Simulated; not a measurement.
**N on a W(111) slab cut from the Fm-3m phase: a line through an energy map**

One line of a two-coordinate grid on N on a W(111) slab cut from the Fm-3m phase (3 atoms of substrate and one adsorbate in a 1 × 1 cell): height of N4 above the plane of W3 is varied, at position of N4 along the long diagonal of the hexagonal surface cell, from above W3 = 0.54 Å.

Method: DFT PBEsol, scalar-relativistic, plane waves, PAW.

**1. The starting structure**

Symmetry: Cm, No. 8, monoclinic system. Conventional cell: a = 4.897 Å, b = 2.827 Å, c = 21.649 Å, α = 90.00°, β = 90.00°, γ = 90.00°. W (site symmetry m) is surrounded by 9 W at 2.83 to 2.84 Å. W (site symmetry m) has 12 W at 2.83 to 2.84 Å as nearest neighbours. Around W (site symmetry m) lie 1 N at 2.14 Å. Around N (site symmetry m) lie 1 W at 2.14 Å.

As a file:

```
W N
1.0
     2.82701    0.00000    0.00000
    -1.41350    2.44826    0.00000
     0.00000    0.00000   21.64940
W N
3 1
Direct
  0.66667 0.33333 0.18476
  0.33333 0.66667 0.29215
  0.00000 0.00000 0.39952
  0.11111 0.88889 0.49514
```

This is the geometry of the first run shown, built on a cell relaxed beforehand with the same method.

**2. The scan**

Atoms count from 1 in the order of the input.

N is moved along a line over the surface and along the normal, above a rigid substrate.

- position of N4 along the long diagonal of the hexagonal surface cell, from above W3: 9 values from 0.00 to 4.35 Å, periodic
- height of N4 above the plane of W3: 7 values from 1.23 to 4.09 Å

Nothing else is relaxed. Points are written as (first, second).

**3. Point (0.54 Å, 2.07 Å)**

The cell repeats along c, and a dipole correction in the vacuum removes the field between the copies.

input.yaml reads:

```yaml
crystal:
  lattice:
    - [2.827006923, 0.0, 0.0]
    - [-1.4135034615, 2.448259812, 0.0]
    - [0.0, 0.0, 21.6494001869]
  atoms:
    - { symbol: W, position: [0.6666666667, 0.3333333333, 0.1847626246] }
    - { symbol: W, position: [0.3333333333, 0.6666666667, 0.2921453723] }
    - { symbol: W, position: [0.0, 0.0, 0.39952147] }
    - { symbol: "N", position: [0.1111111111, -0.1111111111, 0.4951361282], spin: 3.0 }
basis:
  ecutwfc: 420
kpoints:
  mp_grid: { grid: [12, 12, 1] }
hamiltonian:
  xc: pbesol
scf:
  occupations: { method: gaussian, width: 0.1 }
output:
  forces: true
  eigenvalues: true
  populations: true
magnetization:
  spin_polarized: true
efield:
  axis: 3
  dipole_correction: true
  ramp_width: 0.04
```

On the command line:

```
$ dft run input.yaml --threads 1 --pin off --max-ram 3072MiB --backend cpu --events-out ev --progress --plain --runs-dir out
```

The program printed, shortened:

```text
Warning: RAYON_NUM_THREADS=1 ignored (pool sized by the plan → 1); use --threads N
[...]
Pseudopotentials: kind: paw
Pseudopotential: W, paw, valence charge 14, recommended cutoff 420 eV (normal), W.paw
Pseudopotential: N, paw, valence charge 5, recommended cutoff 420 eV (normal), N.paw
Functional definition: PBEsol
[...]
Crystal: 4 atoms, lattice volume = 149.841 Å³
Basis set: ecut = 420 eV, 2965 PW (Γ), exchange–correlation on 40×40×300 points (8 copies of the dense FFT grid, shifted against one another)
Bands: 30, of which v1, the nominal top of the filled ones, is band 24 counted from 1 (23 counted from 0)
Symmetry: 2 space group operations
k-points: 43 of 144 (time reversal used)
[...]
Starting moments: Σ|m| = 3 μB on 1 of 4 sites
[...]
SCF iter   1: F=—  HF=-31142.968604 eV  |F-HF|=—  |Δ(HF+E_count)|=         —  Δρ=3.86e-2 (↑3.86e-2 ↓3.63e-2)  dr2=1.06e1  dr2_m=1.37e0  M=0.978 μB ∫|m|=1.476 μB  β_m=0.44  ethr=3.10e-3  p=0.000 e·Å  D=4.64e-7 V/Å  ΔV_dip=-0.00 eV  dr2_dipole=3.62e-1  V_vac-E_F(+/−)=7.52/7.52 eV  ⟨swp⟩=7.5 [...]
spin=Collinear: LDOS preconditioning applied to the charge; magnetization (m = ρ↑ − ρ↓) channel mixes plain (no charge-response kernel on spin).
[...]
density mixer auto → msr1: a metal under ldos (density of states about μ 2.13 of a free-electron gas's, 14 screened modes)
[...]
SCF iter  18: F=-31141.568902 eV  HF=-31141.568902 eV  |F-HF|=1.06e-10  |Δ(HF+E_count)|=  8.26e-10  Δρ=1.58e-7 (↑1.58e-7 ↓1.53e-7)  dr2=1.16e-10  dr2_m=2.70e-11  M=0.000 μB ∫|m|=0.000 μB  ethr=1.00e-12  p=-0.103 e·Å  D=-1.24e-1 V/Å  ΔV_dip=2.68 eV  dr2_dipole=2.42e-12  [...]
WARN: the starting moments were not kept: the SCF closed with an absolute magnetisation of 3.3e-5 μB, where they sum to 3 μB in size (1 site). That is at most 0.1 of that sum. Measured as dr2_m measures the in/out step, that magnetisation stands 8.8e-11 eV from none, at or under the [...]
SCF converged after 18 iterations
Magnetization: 0.0000 μB (23.5000 up, 23.5000 down)
Absolute magnetization: 0.0000 μB (∫|ρ↑−ρ↓|, with the PAW one-centre terms)
Spin contamination: 0.0000 ħ² per cell (⟨S²⟩ above its minimum at these occupations)
Per-site moments (μB) at R_I (Å): [(8.592996754293112e-6, 1.1661403557388437), (2.3595805186389153e-6, 1.1661403557388437), (1.100602385892576e-6, 0.8828751691023062), (3.522738864227618e-6, 0.8828751691023062)]
Free energy (F): -31141.568902 eV
[...]
E sigma→0 (E₀):  -31141.557767 eV
Entropy (-TS):   -0.022270 eV (-5.568 meV/atom)
Fermi energy:    3.342839 eV
Dipole field:    D = -0.123899 V/Å  (p = -0.102597 e·Å, saw-weighted, corrected)
Work function:   Φ+ = 7.8250 eV   Φ− = 5.1427 eV
Levels:          The Fermi level and band energies are counted from a zero that moves with the ramp; work functions are not
[...]
--- Forces (eV/Å), atoms counted from 1 ---
  atom   1  W      0.03060443    -0.01766948     0.06469324
  atom   2  W     -0.03086569     0.01782032    -0.20198133
  atom   3  W      0.02122160    -0.01225229     5.22651340
  atom   4  N     -0.02096100     0.01210184    -5.08921553
[...]
--- Band table (eV; the first three rows and the last of 86) ---
[...]
--- Löwdin populations: 4 sites ---
  site symbol       q [e]    m [muB]
     0      W     13.9130     0.0000
     1      W     13.8454     0.0000
     2      W     13.6174     0.0000
     3      N      5.2432     0.0000
  spilling = 0.008105 (of n_electrons = 47.000000)
```

Wall time 51 s (1 thread of Intel Xeon Platinum 8375C at 2.90GHz (Ice Lake), shared host); peak memory 0.59 GiB.

Read from this run: work function 7.83 eV (top face), 5.14 eV (bottom face); dipole along +c -0.103 e·Å per cell.

**4. Grid point (0.54 Å, 2.49 Å)**

Changes to input.yaml since step 3:

```diff
@@ -9,3 +9,3 @@
     - { symbol: W, position: [0.0, 0.0, 0.39952147] }
-    - { symbol: "N", position: [0.1111111111, -0.1111111111, 0.4951361282], spin: 3.0 }
+    - { symbol: "N", position: [0.1111111111, -0.1111111111, 0.5145362038], spin: 3.0 }
 basis:
```

On the command line:

```
$ dft run input.yaml --threads 1 --pin off --max-ram 3072MiB --backend cpu --events-out ev --progress --plain --runs-dir out
```

The program printed, shortened:

```text
Warning: RAYON_NUM_THREADS=1 ignored (pool sized by the plan → 1); use --threads N
[...]
Pseudopotentials: kind: paw
Pseudopotential: W, paw, valence charge 14, recommended cutoff 420 eV (normal), W.paw
Pseudopotential: N, paw, valence charge 5, recommended cutoff 420 eV (normal), N.paw
Functional definition: PBEsol
[...]
Crystal: 4 atoms, lattice volume = 149.841 Å³
Basis set: ecut = 420 eV, 2965 PW (Γ), exchange–correlation on 40×40×300 points (8 copies of the dense FFT grid, shifted against one another)
Bands: 30, of which v1, the nominal top of the filled ones, is band 24 counted from 1 (23 counted from 0)
Symmetry: 2 space group operations
k-points: 43 of 144 (time reversal used)
[...]
Starting moments: Σ|m| = 3 μB on 1 of 4 sites
[...]
Free energy (F): -31139.789562 eV
[...]
E sigma→0 (E₀):  -31139.776265 eV
Entropy (-TS):   -0.026595 eV (-6.649 meV/atom)
Fermi energy:    3.369320 eV
Dipole field:    D = -0.116697 V/Å  (p = -0.096633 e·Å, saw-weighted, corrected)
Work function:   Φ+ = 7.6916 eV   Φ− = 5.1652 eV
Levels:          The Fermi level and band energies are counted from a zero that moves with the ramp; work functions are not
[...]
--- Forces (eV/Å), atoms counted from 1 ---
  atom   1  W      0.03136896    -0.01811088     0.00802520
  atom   2  W     -0.00728906     0.00420834    -0.17294268
  atom   3  W     -0.00868674     0.00501529     3.40729647
  atom   4  N     -0.01539497     0.00888829    -3.24239184
[...]
--- Band table (eV; the first three rows and the last of 86) ---
[...]
--- Löwdin populations: 4 sites ---
  site symbol       q [e]    m [muB]
     0      W     13.9183    -0.0412
     1      W     13.8203    -0.0342
     2      W     13.6887    -0.1601
     3      N      5.1999     1.0725
  spilling = 0.007932 (of n_electrons = 47.000000)
```

Run time: 43 s. Hardware: 1 thread of Intel Xeon Platinum 8375C at 2.90GHz (Ice Lake), shared host; peak memory 0.59 GiB.

This gives work function 7.69 eV (top face), 5.17 eV (bottom face); dipole along +c -0.097 e·Å per cell.

**5. Changing settings: dispersion d4**

Changes to input.yaml since step 4:

```diff
@@ -16,2 +16,3 @@
   xc: pbesol
+  dispersion: d4
 scf:
@@ -21,3 +22,2 @@
   eigenvalues: true
-  populations: true
 magnetization:
```

On the command line:

```
$ dft run input.yaml --threads 1 --pin off --max-ram 3072MiB --backend cpu --events-out ev --progress --plain --runs-dir out
```

The program printed, shortened:

```text
Warning: RAYON_NUM_THREADS=1 ignored (pool sized by the plan → 1); use --threads N
[...]
Pseudopotentials: kind: paw
Pseudopotential: W, paw, valence charge 14, recommended cutoff 420 eV (normal), W.paw
Pseudopotential: N, paw, valence charge 5, recommended cutoff 420 eV (normal), N.paw
Functional definition: PBEsol
[...]
Crystal: 4 atoms, lattice volume = 149.841 Å³
Basis set: ecut = 420 eV, 2965 PW (Γ), exchange–correlation on 40×40×300 points (8 copies of the dense FFT grid, shifted against one another)
Bands: 30, of which v1, the nominal top of the filled ones, is band 24 counted from 1 (23 counted from 0)
Symmetry: 2 space group operations
k-points: 43 of 144 (time reversal used)
[...]
Starting moments: Σ|m| = 3 μB on 1 of 4 sites
[...]
Absolute magnetization: 1.2891 μB (∫|ρ↑−ρ↓|, with the PAW one-centre terms)
Spin contamination: 0.2709 ħ² per cell (⟨S²⟩ above its minimum at these occupations)
Per-site moments (μB) at R_I (Å): [(-0.028255771040311167, 1.1661403557388437), (-0.023372389541787567, 1.1661403557388437), (-0.07914307092198526, 1.051357129790427), (0.9585285083298123, 1.051357129790427)]
Free energy (F): -31140.663341 eV
[...]
E sigma→0 (E₀):  -31140.650044 eV
Entropy (-TS):   -0.026595 eV (-6.649 meV/atom)
Fermi energy:    3.369320 eV
Dipole field:    D = -0.116697 V/Å  (p = -0.096633 e·Å, saw-weighted, corrected)
Work function:   Φ+ = 7.6916 eV   Φ− = 5.1652 eV
Levels:          The Fermi level and band energies are counted from a zero that moves with the ramp; work functions are not
[...]
--- Forces (eV/Å), atoms counted from 1 ---
  atom   1  W      0.03136926    -0.01811105     0.07069100
  atom   2  W     -0.00729056     0.00420921    -0.15489013
  atom   3  W     -0.01596507     0.00921744     3.32398764
  atom   4  N     -0.00811545     0.00468546    -3.23980136
[...]
--- Band table (eV; the first three rows and the last of 86) ---
[...]
```

Run time: 43 s. Hardware: 1 thread of Intel Xeon Platinum 8375C at 2.90GHz (Ice Lake), shared host; peak memory 0.6 GiB.

| run | ending | energy change | gap (eV) | abs. moment (μB) | force (eV/Å) | cycles | time |
| --- | --- | --- | --- | --- | --- | --- | --- |
| step 4 | converged | 0 | 0.00 | 1.29 | 3.41 | 15 | 43 s |
| variant | converged | -218.4 meV/atom (with the dispersion term) | 0.00 | 1.29 | 3.32 | 15 | 43 s |

Changing the dispersion term moves the energy by -218.4 meV/atom, and the largest force goes from 3.41 to 3.32 eV/Å. The dispersion term adds attraction between atoms.

**6. Point (0.54 Å, 2.89 Å)**

Changes to input.yaml since step 4:

```diff
@@ -9,3 +9,3 @@
     - { symbol: W, position: [0.0, 0.0, 0.39952147] }
-    - { symbol: "N", position: [0.1111111111, -0.1111111111, 0.5145362038], spin: 3.0 }
+    - { symbol: "N", position: [0.1111111111, -0.1111111111, 0.5330124663], spin: 3.0 }
 basis:
```

On the command line:

```
$ dft run input.yaml --threads 1 --pin off --max-ram 3072MiB --backend cpu --events-out ev --progress --plain --runs-dir out
```

The program printed, shortened:

```text
Warning: RAYON_NUM_THREADS=1 ignored (pool sized by the plan → 1); use --threads N
[...]
Pseudopotentials: kind: paw
Pseudopotential: W, paw, valence charge 14, recommended cutoff 420 eV (normal), W.paw
Pseudopotential: N, paw, valence charge 5, recommended cutoff 420 eV (normal), N.paw
Functional definition: PBEsol
[...]
Crystal: 4 atoms, lattice volume = 149.841 Å³
Basis set: ecut = 420 eV, 2965 PW (Γ), exchange–correlation on 40×40×300 points (8 copies of the dense FFT grid, shifted against one another)
Bands: 30, of which v1, the nominal top of the filled ones, is band 24 counted from 1 (23 counted from 0)
Symmetry: 2 space group operations
k-points: 43 of 144 (time reversal used)
[...]
Starting moments: Σ|m| = 3 μB on 1 of 4 sites
[...]
Free energy (F): -31139.064942 eV
[...]
E sigma→0 (E₀):  -31139.051105 eV
Entropy (-TS):   -0.027673 eV (-6.918 meV/atom)
Fermi energy:    3.687433 eV
Dipole field:    D = -0.072582 V/Å  (p = -0.060103 e·Å, saw-weighted, corrected)
Work function:   Φ+ = 6.7256 eV   Φ− = 5.1542 eV
Levels:          The Fermi level and band energies are counted from a zero that moves with the ramp; work functions are not
[...]
--- Forces (eV/Å), atoms counted from 1 ---
  atom   1  W     -0.00291238     0.00168147    -0.04042191
  atom   2  W      0.00247101    -0.00142664     0.01923188
  atom   3  W      0.12598339    -0.07273655     1.24508269
  atom   4  N     -0.12554240     0.07248194    -1.22389833
[...]
--- Band table (eV; the first three rows and the last of 86) ---
[...]
--- Löwdin populations: 4 sites ---
  site symbol       q [e]    m [muB]
     0      W     13.9221     0.0626
     1      W     13.7866     0.0386
     2      W     13.7953    -0.1167
     3      N      5.1191     2.5470
  spilling = 0.008019 (of n_electrons = 47.000000)
```

Run time: 50 s. Hardware: 1 thread of Intel Xeon Platinum 8375C at 2.90GHz (Ice Lake), shared host; peak memory 0.59 GiB.

From the log: work function 6.73 eV (top face), 5.15 eV (bottom face); dipole along +c -0.060 e·Å per cell.

**7. The run at (0.54 Å, 3.39 Å)**

Changes to input.yaml since step 6:

```diff
@@ -9,3 +9,3 @@
     - { symbol: W, position: [0.0, 0.0, 0.39952147] }
-    - { symbol: "N", position: [0.1111111111, -0.1111111111, 0.5330124663], spin: 3.0 }
+    - { symbol: "N", position: [0.1111111111, -0.1111111111, 0.5561077943], spin: 3.0 }
 basis:
```

On the command line:

```
$ dft run input.yaml --threads 1 --pin off --max-ram 3072MiB --backend cpu --events-out ev --progress --plain --runs-dir out
```

The program printed, shortened:

```text
Warning: RAYON_NUM_THREADS=1 ignored (pool sized by the plan → 1); use --threads N
[...]
Pseudopotentials: kind: paw
Pseudopotential: W, paw, valence charge 14, recommended cutoff 420 eV (normal), W.paw
Pseudopotential: N, paw, valence charge 5, recommended cutoff 420 eV (normal), N.paw
Functional definition: PBEsol
[...]
Crystal: 4 atoms, lattice volume = 149.841 Å³
Basis set: ecut = 420 eV, 2965 PW (Γ), exchange–correlation on 40×40×300 points (8 copies of the dense FFT grid, shifted against one another)
Bands: 30, of which v1, the nominal top of the filled ones, is band 24 counted from 1 (23 counted from 0)
Symmetry: 2 space group operations
k-points: 43 of 144 (time reversal used)
[...]
Starting moments: Σ|m| = 3 μB on 1 of 4 sites
[...]
Free energy (F): -31138.682570 eV
[...]
E sigma→0 (E₀):  -31138.671532 eV
Entropy (-TS):   -0.022076 eV (-5.519 meV/atom)
Fermi energy:    3.846664 eV
Dipole field:    D = -0.054294 V/Å  (p = -0.044959 e·Å, saw-weighted, corrected)
Work function:   Φ+ = 6.3289 eV   Φ− = 5.1534 eV
Levels:          The Fermi level and band energies are counted from a zero that moves with the ramp; work functions are not
[...]
--- Forces (eV/Å), atoms counted from 1 ---
  atom   1  W     -0.00318176     0.00183699    -0.05242698
  atom   2  W     -0.00230853     0.00133283     0.05420530
  atom   3  W      0.03748140    -0.02163990     0.43932445
  atom   4  N     -0.03199181     0.01847048    -0.44113462
[...]
--- Band table (eV; the first three rows and the last of 86) ---
[...]
--- Löwdin populations: 4 sites ---
  site symbol       q [e]    m [muB]
     0      W     13.9237     0.0674
     1      W     13.7802     0.0204
     2      W     13.8682    -0.0681
     3      N      5.0623     2.8627
  spilling = 0.007778 (of n_electrons = 47.000000)
```

Run time: 37 s. Hardware: 1 thread of Intel Xeon Platinum 8375C at 2.90GHz (Ice Lake), shared host; peak memory 0.59 GiB.

This gives work function 6.33 eV (top face), 5.15 eV (bottom face); dipole along +c -0.045 e·Å per cell.

**8. The run at (0.54 Å, 4.09 Å)**

Changes to input.yaml since step 7:

```diff
@@ -9,3 +9,3 @@
     - { symbol: W, position: [0.0, 0.0, 0.39952147] }
-    - { symbol: "N", position: [0.1111111111, -0.1111111111, 0.5561077943], spin: 3.0 }
+    - { symbol: "N", position: [0.1111111111, -0.1111111111, 0.5884412537], spin: 3.0 }
 basis:
```

On the command line:

```
$ dft run input.yaml --threads 1 --pin off --max-ram 3072MiB --backend cpu --events-out ev --progress --plain --runs-dir out
```

The program printed, shortened:

```text
Warning: RAYON_NUM_THREADS=1 ignored (pool sized by the plan → 1); use --threads N
[...]
Pseudopotentials: kind: paw
Pseudopotential: W, paw, valence charge 14, recommended cutoff 420 eV (normal), W.paw
Pseudopotential: N, paw, valence charge 5, recommended cutoff 420 eV (normal), N.paw
Functional definition: PBEsol
[...]
Crystal: 4 atoms, lattice volume = 149.841 Å³
Basis set: ecut = 420 eV, 2965 PW (Γ), exchange–correlation on 40×40×300 points (8 copies of the dense FFT grid, shifted against one another)
Bands: 30, of which v1, the nominal top of the filled ones, is band 24 counted from 1 (23 counted from 0)
Symmetry: 2 space group operations
k-points: 43 of 144 (time reversal used)
[...]
Starting moments: Σ|m| = 3 μB on 1 of 4 sites
[...]
Free energy (F): -31138.518010 eV
[...]
E sigma→0 (E₀):  -31138.507689 eV
Entropy (-TS):   -0.020643 eV (-5.161 meV/atom)
Fermi energy:    3.968485 eV
Dipole field:    D = -0.045627 V/Å  (p = -0.037783 e·Å, saw-weighted, corrected)
Work function:   Φ+ = 6.0700 eV   Φ− = 5.0821 eV
Levels:          The Fermi level and band energies are counted from a zero that moves with the ramp; work functions are not
[...]
--- Forces (eV/Å), atoms counted from 1 ---
  atom   1  W     -0.00049975     0.00028853    -0.02050712
  atom   2  W     -0.00023999     0.00013856     0.03099812
  atom   3  W      0.00411042    -0.00237315     0.09456582
  atom   4  N     -0.00337095     0.00194622    -0.10507836
[...]
--- Band table (eV; the first three rows and the last of 86) ---
[...]
--- Löwdin populations: 4 sites ---
  site symbol       q [e]    m [muB]
     0      W     13.9299     0.0301
     1      W     13.7795     0.0015
     2      W     13.9079    -0.0289
     3      N      5.0255     2.9590
  spilling = 0.007599 (of n_electrons = 47.000000)
```

It took 41 s on 1 thread of Intel Xeon Platinum 8375C at 2.90GHz (Ice Lake), shared host; peak memory 0.59 GiB.

From the log: work function 6.07 eV (top face), 5.08 eV (bottom face); dipole along +c -0.038 e·Å per cell.

**9. Results**

```
height of N4 above the plane of W3 (Å)  step  energy (eV)  slope (eV per Å)  magnetic moment (μB per cell)  work function of the top face (eV)  dipole moment (e·Å)
                                  2.07     3          0.0              5.09                           0.00                                7.83               −0.103
                                  2.49     4          1.8              3.24                           0.83                                7.69               −0.097
                                  2.89     6          2.5              1.22                           2.53                                6.73               −0.060
                                  3.39     7          2.9              0.44                           2.88                                6.33               −0.045
                                  4.09     8          3.1              0.11                           2.96                                6.07               −0.038
```

Energies count from the lowest point of the line. Slopes come from the forces (and the stress, where the cell changes), not from differences of energies.

| run | outcome |
| --- | --- |
| step 5, run with dispersion d4 (against step 4) | -218.4 meV/atom; the largest force goes from 3.41 to 3.32 eV/Å |

The highest point computed, at 4.09 Å, lies 3.1 eV above the lowest. This is one cut through a surface in two coordinates; the map's lowest point lies off it. Between some neighbouring points the energy changes steeply; a change of electronic state there was not ruled out. The host is rigid and the atom is kept to this plane, so wells and barriers of the map are not those of diffusion. Spin-orbit coupling is left out for W.
